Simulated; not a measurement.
**AlNi: altered inputs and their outcomes**

This session on AlNi sets out to alter the input in ways that users do by mistake, and trace each outcome to its cause.

Method: DFT r2SCAN, scalar-relativistic, plane waves, PAW for the base; runs at other levels say so in their headings and inputs.

1 further run of the same task is left out (set aside as unsound or not needed). Runs told in other sessions of the task aren't counted.

## (1) The structure to begin with

It takes space group Cmmm (No. 65, orthorhombic). The conventional cell has a = 3.877 Å, b = 3.906 Å, c = 3.099 Å, α = 90.00°, β = 90.00°, γ = 90.00°. Al (site symmetry mmm) is surrounded by 8 Ni at 2.48 to 2.49 Å and 4 Al at 2.75 Å. Around Ni (site symmetry mmm) lie 8 Al at 2.48 to 2.49 Å and 4 Ni at 2.75 Å.

As a file:

```
CELL_PARAMETERS angstrom
1.93869 -1.95319 0.00000
1.93869 1.95319 0.00000
0.00000 0.00000 3.09943
ATOMIC_POSITIONS crystal
Al 0.00000 0.00000 0.00000
Ni 0.50000 0.50000 0.50000
```

Source of the structure: the Materials Project (structure only). It is taken as it stands there.

## (2) The base run, which the others are set against

The input, input.yaml:

```yaml
crystal:
  lattice:
    - [1.938694, -1.95319015, 0.0]
    - [1.938694, 1.95319015, 0.0]
    - [0.0, 0.0, 3.0994300413]
  atoms:
    - { symbol: Al, position: [0.0, 0.0, 0.0] }
    - { symbol: Ni, position: [0.5, 0.5, 0.5] }
basis:
  ecutwfc: 500
kpoints:
  mp_grid: { grid: [16, 16, 14] }
hamiltonian:
  xc: r2scan
scf:
  occupations: { method: gaussian, width: 0.1 }
output:
  forces: true
  stress: true
  eigenvalues: true
  populations: true
```

It was run beforehand and gave: -3193.5034 eV/atom at zero smearing, pressure 0.56 GPa, largest force 0.000 eV/Å, no gap on the mesh, in 8 SCF cycles and 70 s.


## (3) Trial 1: the input is changed

input.yaml, as its differences from that of step 2:

```diff
@@ -16,2 +16,3 @@
   occupations: { method: gaussian, width: 0.1 }
+  max_iter: 1
 output:
@@ -20,2 +21 @@
   eigenvalues: true
-  populations: true
```

Started as:

```sh
$ dft run input.yaml --threads 1 --pin off --max-ram 2560MiB --backend cpu --events-out ev --progress --plain --runs-dir out
```

Output:

```text
Warning: RAYON_NUM_THREADS=1 ignored (pool sized by the plan → 1); use --threads N
Engine: dft, x86_64-unknown-linux-gnu
Pseudopotentials: kind: paw
Pseudopotential: Al, paw, valence charge 3, recommended cutoff 500 eV (meta_gga), Al.paw
Pseudopotential: Ni, paw, valence charge 18, recommended cutoff 500 eV (meta_gga), Ni.paw
Functional definition: r2SCAN
  parameter k0 = 0.174
  parameter k1 = 0.065
  parameter a1 = 4.9479
  exchange = r2scan_x(k0 = k0, k1 = k1, a1 = a1)
  correlation = r2scan_c
Crystal: 2 atoms, lattice volume = 23.473 Å³
Basis set: ecut = 500 eV, 587 PW (Γ), exchange–correlation on 96×96×96 points (64 copies of the dense FFT grid, shifted against one another)
Bands: 15, of which v1, the nominal top of the filled ones, is band 11 counted from 1 (10 counted from 0)
Symmetry: 8 space group operations
Space group: Cmmm (ITA 65), of the structure as read, at distance tolerance 2.9e-5 Å
k-points: 584 of 3584
Non-local potential: Al, projectors of the file, l = 0: 2, l = 1: 2, l = 2: 1
Non-local potential: Ni, projectors of the file, l = 0: 3, l = 1: 2, l = 2: 3, l = 3: 1
PAW form: soft (Blöchl's): semilocal exchange-correlation on the pseudo side does not see the compensation charge
PAW frozen core: Al, regenerated for the run's functional (the file was generated under x = pbe(κ = 0.804, μ = 0.2195149727645171), c = pbe(β = 0.06672455060314922))
PAW frozen core: Ni, regenerated for the run's functional (the file was generated under x = pbe(κ = 0.804, μ = 0.2195149727645171), c = pbe(β = 0.06672455060314922))
PAW one-centre angular grid: Al, 302 points (default); XC on 160 Gauss nodes
PAW one-centre angular grid: Ni, 590 points (default); XC on 160 Gauss nodes
Initial density: superposition of atomic densities (neutral atoms: chi_scale 0, normalization atom), corrected by the library's trained network
Initial wavefunctions: pseudopotential atomic-orbital guess
Functional: x = r2scan, c = r2scan; τ floored in thin density (d = 2e-4 eV/Å³)
SCF iter   1: F=—  HF=-6386.956683 eV  |F-HF|=—  |Δ(HF+E_count)|=         —  Δρ=2.60e-2  dr2=1.24e-1  dr2_τ=5.86e-2  ethr=1.77e-3  ⟨swp⟩=5.0  Hψ=91914  notcnv=0
preconditioner: auto → none  [metal: Δε(μ)=0.004 eV  Ē_g=10.468 eV  σ=0.100 eV  W_gap=0.02  n_scr=6 (ndim 8)  ℏωp=27.6 eV  f_vac=0.000  D(μ)=0.93/eV (n_scr^D=6)  sad-step TF]
Error: did not converge after 1 iterations: dr2 = 1.24e-1 (threshold 1.00e-7), under the density mixer `msr1`, which `scf.mixing.algorithm: auto` chose by the deck's other keys (type `scf.mixing.algorithm: msr1` to keep it); raise `scf.max_iter`, which need not help a stalled SCF, or adjust the mixing (`scf.mixing`) or, under a smearing, its width (`scf.occupations.width`, in either direction: another width is another result); this SCF holds its density and magnetisation to the symmetry operations that it keeps, and cannot end on a state that breaks one of them: if the state sought breaks one, re-run with `crystal.symmetry.detect: false`, without `crystal.symmetry.time_reversal: true`, on a non-collinear deck whose state breaks time reversal, with `crystal.symmetry.time_reversal: false` beside it (there exact exchange or a DFT+U term alone can polarise the run; a magnetic state wants starting moments), where the deck allows it (that run may end on another state, and need not converge either); this run sums exchange and correlation on more points than the dense box has (`basis.xc_grid`), where a deck that converges on the dense box may not converge: try another level (where the key is left out runs that use forces, runs that use the stress, dielectric runs by a finite field, finite-displacement phonons, runs of phonons.displacement_patterns under a GGA or a meta-GGA, phonons by method: dfpt, dielectric runs by the response, runs on support functions, runs on PAW files under a meta-GGA or a hybrid on one, runs at kind: all_electron or under a hybrid on a GGA, runs under a text's formulas of a gradient, and runs on PAW files that evaluate rPW86 or Becke's exchange or LYP's correlation can take a finer level, which can go by the root key accuracy; a number is taken as typed), or, where it is served, `1`, the dense box, on which forces and the stress change with where the atoms sit on the grid; a lower level also moves a field's Born charges, by the response (dielectric, § Limitations, in the input reference) or by a finite field; under a meta-GGA, try another mixer (`scf.mixing.algorithm: anderson` or `broyden`); mind that the stability of the state on which such a run converges can go unchecked at the default of `scf.lower_state_search`; see `basis.xc_grid`, Limitations — the other mixer that `auto` picks from is left to try (`scf.mixing.algorithm: broyden`); it can need more iterations, either can converge an SCF that the other leaves open, and the two can end on different states; the input reference at `scf.mixing.algorithm` says more, and from which start to try it
```

It took 25 s on 1 thread of Intel Xeon at 2.50GHz (Skylake/Cascade Lake), shared host; peak memory 0.52 GiB.

**Diagnosis.** The run ended without meeting its threshold. The fault is too few SCF iterations allowed. The limit came before the density residual met its threshold. Remedy: a higher limit, or the default one.

## (4) Trial 2: the input is changed

input.yaml, as its differences from that of step 2:

```diff
@@ -6,3 +6,3 @@
   atoms:
-    - { symbol: Al, position: [0.0, 0.0, 0.0] }
+    - { symbol: Al, position: [0.0, 0.0, 0.0], spin: 2.0 }
     - { symbol: Ni, position: [0.5, 0.5, 0.5] }
@@ -21 +21,3 @@
   populations: true
+magnetization:
+  spin_polarized: false
```

Started as:

```sh
$ dft run input.yaml --threads 1 --pin off --max-ram 2560MiB --backend cpu --events-out ev --progress --plain --runs-dir out
```

Output:

```text
Error: inconsistent input (magnetization.spin_polarized): false but per-atom `spin:`, `per_species`, `initial_magnetization`, `magnetic_field`, or `spin_locking` is set
```

Run time: 0.08 s. Hardware: 1 thread of Intel Xeon at 2.50GHz (Skylake/Cascade Lake), shared host; peak memory 0.037 GiB.

What went wrong: The program refused the input before any cycle. The fault is starting moments without spin polarisation. Moments need two spin channels. Remedy: the moments removed, as the crystal is non-magnetic.

## (5) Trial 3: the input is changed

input.yaml, as its differences from that of step 2:

```diff
@@ -9,3 +9,3 @@
 basis:
-  ecutwfc: 500
+  ecutwfc: 60
 kpoints:
@@ -16,2 +16,3 @@
   occupations: { method: gaussian, width: 0.1 }
+  max_iter: 69
 output:
@@ -20,2 +21 @@
   eigenvalues: true
-  populations: true
```

Started as:

```sh
$ dft run input.yaml --threads 1 --pin off --max-ram 2560MiB --backend cpu --events-out ev --progress --plain --runs-dir out
```

Output, cut to the lines that bear on the results:

```text
Warning: basis.ecutwfc = 60 eV is below the records' recommended 500 eV, and the density's cutoff is lower with it unless basis.ecutrho_ratio is high enough to keep the records' density cutoff: compare with a run at a higher cutoff
Warning: RAYON_NUM_THREADS=1 ignored (pool sized by the plan → 1); use --threads N
[...]
Pseudopotentials: kind: paw
Pseudopotential: Al, paw, valence charge 3, recommended cutoff 500 eV (meta_gga), Al.paw
Pseudopotential: Ni, paw, valence charge 18, recommended cutoff 500 eV (meta_gga), Ni.paw
Functional definition: r2SCAN
[...]
Crystal: 2 atoms, lattice volume = 23.473 Å³
Basis set: ecut = 60 eV, 27 PW (Γ), exchange–correlation on 32×32×32 points (64 copies of the dense FFT grid, shifted against one another)
Bands: 15, of which v1, the nominal top of the filled ones, is band 11 counted from 1 (10 counted from 0)
Symmetry: 8 space group operations
Space group: Cmmm (ITA 65), of the structure as read, at distance tolerance 2.9e-5 Å
k-points: 584 of 3584
[...]
SCF iter   1: F=—  HF=-5962.740101 eV  |F-HF|=—  |Δ(HF+E_count)|=         —  Δρ=2.64e0  dr2=1.16e3  dr2_τ=9.52e0  ethr=1.77e-3  ⟨swp⟩=1.0  Hψ=14467  notcnv=0
[...]
SCF iter   8: F=-4984.786403 eV  HF=-4984.786403 eV  |F-HF|=3.52e-9  |Δ(HF+E_count)|=   7.50e-8  Δρ=4.07e-6  dr2=6.15e-9  dr2_τ=3.36e-11  ethr=4.76e-10  ⟨swp⟩=6.4  Hψ=38995  notcnv=0
[...]
SCF converged after 8 iterations
Free energy (F): -4984.786403 eV
[...]
E sigma→0 (E₀):  -4984.784738 eV
Entropy (-TS):   -0.003330 eV (-1.665 meV/atom)
Fermi energy:    31.111498 eV
[...]
--- Forces (eV/Å), atoms counted from 1 ---
  atom   1  Al     0.00000000     0.00000000     0.00000000
  atom   2  Ni    -0.00000000    -0.00000000     0.00000000
[...]
--- Stress (GPa, compression-positive) ---
    -7431.937697       0.000000       0.000000
        0.000000   -7438.028309      -0.000000
        0.000000      -0.000000   -7396.349022
  P = ⅓ Tr σ = -7422.1050 GPa (-74221.050 kbar)
--- Band table (eV; the first three rows and the last of 584) ---
  k-point 0: bands = ["-202.7392", "-107.7388", "-106.8878", "-87.8023", "3.2909", "22.4939", "22.9686", "24.4435", "26.5145", "26.7278", "30.2432", "34.4934", "34.5880", "42.0095", "44.0060"]
[...]
```

It took 14 s on 1 thread of Intel Xeon at 2.50GHz (Skylake/Cascade Lake), shared host; peak memory 0.32 GiB.

What went wrong: The run finishes without an error. The fault is a cutoff meant in rydberg typed as eV. A bare number is read in eV; 1 Ry is 13.606 eV. It gives an energy at zero smearing 701 eV per atom above the sound run's and a pressure of -7422.1 GPa against 0.6. Remedy: a cutoff in eV, here the recommended one.

(Continued in part 2 of 2.)
